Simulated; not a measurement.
**C3H7ClOZn: single points with varied inputs**

Aim: run C3H7ClOZn under a spread of inputs, and see what each costs and gives.

The runs use an electronic-structure code, Gaussian basis; the settings change from run to run.

## Step 1: The molecule

An earlier PBE0-D4 in a triple-zeta def2 set relaxation fixed the geometry.

SMILES `CC(C)[O][Zn][Cl]`, 13 atoms, charge 0, spin multiplicity 1.

Atoms are counted from 1 here; the program's logs count them from 0.

Bond lengths: C1–C2 1.517 Å, C1–H7 1.093 Å, C1–H8 1.098 Å, C1–H9 1.091 Å, C2–C3 1.517 Å, C2–O4 1.407 Å, C2–H10 1.100 Å, C3–H11 1.098 Å, C3–H12 1.093 Å, C3–H13 1.091 Å, O4–Zn5 1.771 Å, Zn5–Cl6 2.086 Å. Angles: C2–C1–H7 111.7°, C2–C1–H8 110.2°, C2–C1–H9 110.4°, H7–C1–H8 107.5°, H7–C1–H9 108.5°, H8–C1–H9 108.3°, C1–C2–C3 111.7°, C1–C2–O4 111.4°, C1–C2–H10 108.2°, C3–C2–O4 111.4°, C3–C2–H10 108.2°, O4–C2–H10 105.6°, C2–C3–H11 110.3°, C2–C3–H12 111.7°, C2–C3–H13 110.4°, H11–C3–H12 107.5°, H11–C3–H13 108.3°, H12–C3–H13 108.5° and more.

## Step 2: revPBE/6-31G*

Input file in.yaml:

```yaml
crystal:
  periodic: [false, false, false]
  atoms:
    - {symbol: C, position_ang: [-0.643844, -0.255586, 1.259514]}
    - {symbol: C, position_ang: [0.600884, 0.101827, 0.468938]}
    - {symbol: C, position_ang: [0.923152, -0.949328, -0.576631]}
    - {symbol: O, position_ang: [0.492419, 1.380799, -0.107047]}
    - {symbol: Zn, position_ang: [-0.749322, 1.786143, -1.302539]}
    - {symbol: Cl, position_ang: [-2.145403, 2.424911, -2.715278]}
    - {symbol: H, position_ang: [-0.527870, -1.205824, 1.787202]}
    - {symbol: H, position_ang: [-1.505857, -0.354773, 0.586414]}
    - {symbol: H, position_ang: [-0.867432, 0.522802, 1.991262]}
    - {symbol: H, position_ang: [1.447213, 0.162698, 1.168180]}
    - {symbol: H, position_ang: [0.084128, -1.059019, -1.276485]}
    - {symbol: H, position_ang: [1.103265, -1.927497, -0.123172]}
    - {symbol: H, position_ang: [1.809167, -0.661952, -1.145558]}
basis:
  gaussian: {orbitals: "6-31G*"}
hamiltonian: {xc: {name: revPBE}}
```

Launch:

```console
$ dft run in.yaml --threads 2 --pin off --events-out ev --progress --plain --max-ram 32768MiB --backend cpu
```

What it wrote:

```text
Functional definition: revPBE
  name "revPBE"
  cite "Zhang & Yang, Phys. Rev. Lett. 80, 890 (1998) doi:10.1103/PhysRevLett.80.890"
  cite "Perdew, Burke & Ernzerhof, Phys. Rev. Lett. 77, 3865 (1996) doi:10.1103/PhysRevLett.77.3865"
  parameter kappa = 1.245
  parameter beta = 0.06672455060314922
  exchange = pbe_x(kappa = kappa, mu = beta*pi^2/3)
  correlation = pbe_c(beta = beta)
1557 factors; their error is unknown
mean field evaluation 1: about -66185.2651 eV, gradient 8.8e1 eV
mean field evaluation 2: about -66064.5983 eV, gradient 2.3e2 eV
mean field evaluation 4: about -66199.7642 eV, gradient 1.3e1 eV
mean field evaluation 8: about -66200.0552 eV, gradient 2.0e-1 eV
mean field evaluation 16: about -66199.9709 eV, gradient 1.8e-4 eV
mean field -66199.97089863 eV, -2432.8040585726 hartree, gradient 2.7e-5 eV, S^2 0.000000; 0 other end points of the search recorded, 0 dependent functions left out
reference -66199.97095383 eV, -2432.8040606013 hartree; 40, 40 occupied and 89, 89 virtual orbitals, 1557 factors
Total energy: -66199.97095383 eV, -2432.8040606013 hartree
```

Wall time 2.5 s (2 threads of AMD EPYC 7R13, shared host).

## Step 3: B2GP-PLYP/cc-pVDZ

This run has coordinates scaled by 1.12.

Input file in.yaml:

```yaml
crystal:
  periodic: [false, false, false]
  atoms:
    - {symbol: C, position_ang: [-0.721106, -0.286257, 1.410656]}
    - {symbol: C, position_ang: [0.672990, 0.114046, 0.525211]}
    - {symbol: C, position_ang: [1.033930, -1.063247, -0.645827]}
    - {symbol: O, position_ang: [0.551510, 1.546495, -0.119893]}
    - {symbol: Zn, position_ang: [-0.839241, 2.000481, -1.458843]}
    - {symbol: Cl, position_ang: [-2.402851, 2.715900, -3.041112]}
    - {symbol: H, position_ang: [-0.591214, -1.350523, 2.001666]}
    - {symbol: H, position_ang: [-1.686560, -0.397346, 0.656783]}
    - {symbol: H, position_ang: [-0.971524, 0.585538, 2.230213]}
    - {symbol: H, position_ang: [1.620878, 0.182222, 1.308362]}
    - {symbol: H, position_ang: [0.094224, -1.186101, -1.429663]}
    - {symbol: H, position_ang: [1.235657, -2.158796, -0.137952]}
    - {symbol: H, position_ang: [2.026267, -0.741387, -1.283025]}
basis:
  gaussian: {orbitals: cc-pVDZ}
hamiltonian: {xc: {name: B2GP-PLYP}}
```

Launched as before.

What it wrote (excerpt; [...] marks lines left out):

```text
Functional definition: B2GP-PLYP
  name "B2GP-PLYP"
  cite "Karton, Tarnopolsky, Lamère, Schatz & Martin, J. Phys. Chem. A 112, 12868 (2008) doi:10.1021/jp801805p"
  cite "Becke, Phys. Rev. A 38, 3098 (1988) doi:10.1103/PhysRevA.38.3098"
  cite "Lee, Yang & Parr, Phys. Rev. B 37, 785 (1988) doi:10.1103/PhysRevB.37.785"
[...]
1499 factors; integrals over basis functions are off by at most 1.4e-3 eV
[...]
mean field -66177.81393136 eV, -2431.9898050442 hartree, gradient 5.1e-6 eV, S^2 0.000000; 0 other end points of the search recorded, 0 dependent functions left out
14 core orbitals not correlated: weight in the atoms' cores, before any rotation towards them, 1.000 or more for the frozen orbitals, at most 0.000 for the correlated occupied ones
reference -66177.81407481 eV, -2431.9898103158 hartree; 26, 26 occupied and 112, 112 virtual orbitals, 1499 factors
second order -43.98032982 eV of doubles, -0.00000000 eV of singles
Total energy: -66193.64699355 eV, -2432.5716593475 hartree
```

Wall time 8.1 s (2 threads of AMD EPYC 7R13, shared host).

## Step 4: revPBE/pcseg-2

Options: charge +1, multiplicity 2, D3(BJ) dispersion, the search for lower states set to full.

Input file in.yaml:

```yaml
crystal:
  periodic: [false, false, false]
  atoms:
    - {symbol: C, position_ang: [-0.643844, -0.255586, 1.259514]}
    - {symbol: C, position_ang: [0.600884, 0.101827, 0.468938]}
    - {symbol: C, position_ang: [0.923152, -0.949328, -0.576631]}
    - {symbol: O, position_ang: [0.492419, 1.380799, -0.107047]}
    - {symbol: Zn, position_ang: [-0.749322, 1.786143, -1.302539]}
    - {symbol: Cl, position_ang: [-2.145403, 2.424911, -2.715278]}
    - {symbol: H, position_ang: [-0.527870, -1.205824, 1.787202]}
    - {symbol: H, position_ang: [-1.505857, -0.354773, 0.586414]}
    - {symbol: H, position_ang: [-0.867432, 0.522802, 1.991262]}
    - {symbol: H, position_ang: [1.447213, 0.162698, 1.168180]}
    - {symbol: H, position_ang: [0.084128, -1.059019, -1.276485]}
    - {symbol: H, position_ang: [1.103265, -1.927497, -0.123172]}
    - {symbol: H, position_ang: [1.809167, -0.661952, -1.145558]}
basis:
  gaussian: {orbitals: pcseg-2}
total_charge: 1
magnetization: {spin_polarized: true, initial_magnetization: 1}
hamiltonian: {xc: {name: revPBE}, dispersion: d3bj}
scf: {lower_state_search: full}
output: {forces: true}
```

Launch:

```console
$ dft run in.yaml --threads 2 --pin off --events-out ev --progress --plain --max-ram 32768MiB --backend cuda --devices 0, --max-vram 18GiB
```

What it wrote (excerpt; [...] marks lines left out):

```text
Functional definition: revPBE
  name "revPBE"
  cite "Zhang & Yang, Phys. Rev. Lett. 80, 890 (1998) doi:10.1103/PhysRevLett.80.890"
  cite "Perdew, Burke & Ernzerhof, Phys. Rev. Lett. 77, 3865 (1996) doi:10.1103/PhysRevLett.77.3865"
[...]
1721 factors; their error is unknown
[...]
mean field -66204.17643570 eV, -2432.9586092095 hartree, gradient 6.6e-6 eV, S^2 0.752737; 16 other end points of the search recorded, 0 dependent functions left out
[...]
reference -66204.17650352 eV, -2432.9586117017 hartree; 40, 39 occupied and 268, 269 virtual orbitals, 1721 factors
Total energy: -66204.91357458 eV, -2432.9856985638 hartree
Atom 0 at    -0.643844    -0.255586     1.259514 Å, force    -1.259551     0.079405     0.092499 eV/Å
Atom 1 at     0.600884     0.101827     0.468938 Å, force     1.439528     0.437459     1.119628 eV/Å
[...]
Atom 3 at     0.492419     1.380799    -0.107047 Å, force     0.692781    -0.601278     0.790955 eV/Å
Atom 4 at    -0.749322     1.786143    -1.302539 Å, force    -1.057776     0.499069    -1.073367 eV/Å
Atom 5 at    -2.145403     2.424911    -2.715278 Å, force     0.063076    -0.050535     0.071233 eV/Å
Atom 6 at    -0.527870    -1.205824     1.787202 Å, force     0.296653    -0.169157    -0.071182 eV/Å
Atom 7 at    -1.505857    -0.354773     0.586414 Å, force    -0.181875    -0.080868    -0.057987 eV/Å
Atom 8 at    -0.867432     0.522802     1.991262 Å, force     0.057835     0.170590     0.119956 eV/Å
Atom 9 at     1.447213     0.162698     1.168180 Å, force     0.098585     0.129147     0.022363 eV/Å
Atom 10 at     0.084128    -1.059019    -1.276485 Å, force    -0.122185    -0.102760    -0.125436 eV/Å
Atom 11 at     1.103265    -1.927497    -0.123172 Å, force    -0.056973    -0.008872     0.349306 eV/Å
Atom 12 at     1.809167    -0.661952    -1.145558 Å, force     0.180661     0.114945    -0.024330 eV/Å
Dipole moment:     0.371081    -0.583505     0.530653 e Å
```

It took 46 s on 1 × H100 (card shared with other runs) with 2 threads of AMD EPYC 7R13, shared host; peak host memory 0.93 GiB.

Largest force 1.875 eV/Å, ⟨S²⟩ 0.753.

## Step 5: CAM-B3LYP/cc-pVDZ

Set apart from the defaults: high accuracy.

Changes to in.yaml since step 4:

```diff
@@ -17,7 +17,4 @@
 basis:
-  gaussian: {orbitals: pcseg-2}
-total_charge: 1
-magnetization: {spin_polarized: true, initial_magnetization: 1}
-hamiltonian: {xc: {name: revPBE}, dispersion: d3bj}
-scf: {lower_state_search: full}
-output: {forces: true}
+  gaussian: {orbitals: cc-pVDZ}
+hamiltonian: {xc: {name: CAM-B3LYP}}
+accuracy: high
```

Launch:

```console
$ dft run in.yaml --threads 2 --pin off --events-out ev --progress --plain --max-ram 32768MiB --backend cpu
```

What it wrote (excerpt; [...] marks lines left out):

```text
Functional definition: CAM-B3LYP
  name "CAM-B3LYP"
  cite "Yanai, Tew & Handy, Chem. Phys. Lett. 393, 51 (2004) doi:10.1016/j.cplett.2004.06.011"
  cite "Iikura, Tsuneda, Yanai & Hirao, J. Chem. Phys. 115, 3540 (2001) doi:10.1063/1.1383587"
  cite "Becke, Phys. Rev. A 38, 3098 (1988) doi:10.1103/PhysRevA.38.3098"
  cite "Lee, Yang & Parr, Phys. Rev. B 37, 785 (1988) doi:10.1103/PhysRevB.37.785"
  cite "Vosko, Wilk & Nusair, Can. J. Phys. 58, 1200 (1980) doi:10.1139/p80-159"
[...]
  # Exact exchange under (alpha + beta erf(omega r))/r, Becke's under what is left of 1/r.
[...]
3662 factors; integrals over basis functions are off by at most 8.8e-9 eV
596 factors; integrals over basis functions are off by at most 2.6e-9 eV
[...]
mean field -66219.07470986 eV, -2433.5061106865 hartree, gradient 8.7e-8 eV, S^2 0.000000; 0 other end points of the search recorded, 0 dependent functions left out
reference -66219.07473371 eV, -2433.5061115629 hartree; 40, 40 occupied and 112, 112 virtual orbitals, 3662 factors
Total energy: -66219.07473371 eV, -2433.5061115629 hartree
```

It took 20 s on 2 threads of AMD EPYC 7R13, shared host; peak memory 1.1 GiB.

## Step 6: revPBE0/ANO-RCC-VTZP

Options: unrestricted orbitals, a grid of angular degree 11, the search for lower states set to light.

Changes to in.yaml since step 5:

```diff
@@ -17,4 +17,6 @@
 basis:
-  gaussian: {orbitals: cc-pVDZ}
-hamiltonian: {xc: {name: CAM-B3LYP}}
-accuracy: high
+  gaussian: {orbitals: ANO-RCC-VTZP, final_grid: {core_spheres: 5, valence_spheres: 4, degree: 11}}
+magnetization: {spin_polarized: true, initial_magnetization: 0}
+hamiltonian: {xc: {name: revPBE0}}
+scf: {lower_state_search: light}
+output: {forces: true}
```

Launch:

```console
$ dft run in.yaml --threads 2 --pin off --events-out ev --progress --plain --max-ram 32768MiB --backend cuda --devices 0, --max-vram 18GiB
```

What it wrote (excerpt; [...] marks lines left out):

```text
Functional definition: revPBE0
  name "revPBE0"
  cite "Zhang & Yang, Phys. Rev. Lett. 80, 890 (1998) doi:10.1103/PhysRevLett.80.890"
  cite "Adamo & Barone, J. Chem. Phys. 110, 6158 (1999) doi:10.1063/1.478522"
  cite "Perdew, Burke & Ernzerhof, Phys. Rev. Lett. 77, 3865 (1996) doi:10.1103/PhysRevLett.77.3865"
[...]
2294 factors; their error is unknown
[...]
mean field -66702.84010402 eV, -2451.2841610139 hartree, gradient 3.7e-5 eV, S^2 0.000000; 0 other end points of the search recorded, 0 dependent functions left out
[...]
reference -66702.84018250 eV, -2451.2841638980 hartree; 40, 40 occupied and 271, 271 virtual orbitals, 2294 factors
Total energy: -66702.84018250 eV, -2451.2841638980 hartree
Relativity: scalar
Atom 0 at    -0.643844    -0.255586     1.259514 Å, force    -0.335124    -0.153452     0.157596 eV/Å
[...]
Atom 3 at     0.492419     1.380799    -0.107047 Å, force    -0.077928     0.434565    -0.236608 eV/Å
Atom 4 at    -0.749322     1.786143    -1.302539 Å, force    -0.091219     0.200696    -0.119948 eV/Å
Atom 5 at    -2.145403     2.424911    -2.715278 Å, force     0.190057    -0.142254     0.196090 eV/Å
Atom 6 at    -0.527870    -1.205824     1.787202 Å, force     0.017297    -0.000064     0.016016 eV/Å
Atom 7 at    -1.505857    -0.354773     0.586414 Å, force     0.069528    -0.004998     0.072513 eV/Å
Atom 8 at    -0.867432     0.522802     1.991262 Å, force    -0.024243    -0.015465     0.017427 eV/Å
Atom 9 at     1.447213     0.162698     1.168180 Å, force    -0.057138    -0.075635    -0.025507 eV/Å
Atom 10 at     0.084128    -1.059019    -1.276485 Å, force     0.081346    -0.007952     0.065288 eV/Å
Atom 11 at     1.103265    -1.927497    -0.123172 Å, force     0.013767    -0.000603     0.008520 eV/Å
Atom 12 at     1.809167    -0.661952    -1.145558 Å, force     0.021049    -0.042954    -0.023291 eV/Å
Dipole moment:     0.128758    -0.325758     0.231607 e Å
```

Run time: 13 s. Hardware: 1 × H100 (card shared with other runs) with 2 threads of AMD EPYC 7R13, shared host; peak host memory 1.4 GiB.

Largest force 0.501 eV/Å, dipole 2.02 D, ⟨S²⟩ 0.000.

(Part 1 of 2 ends here.)
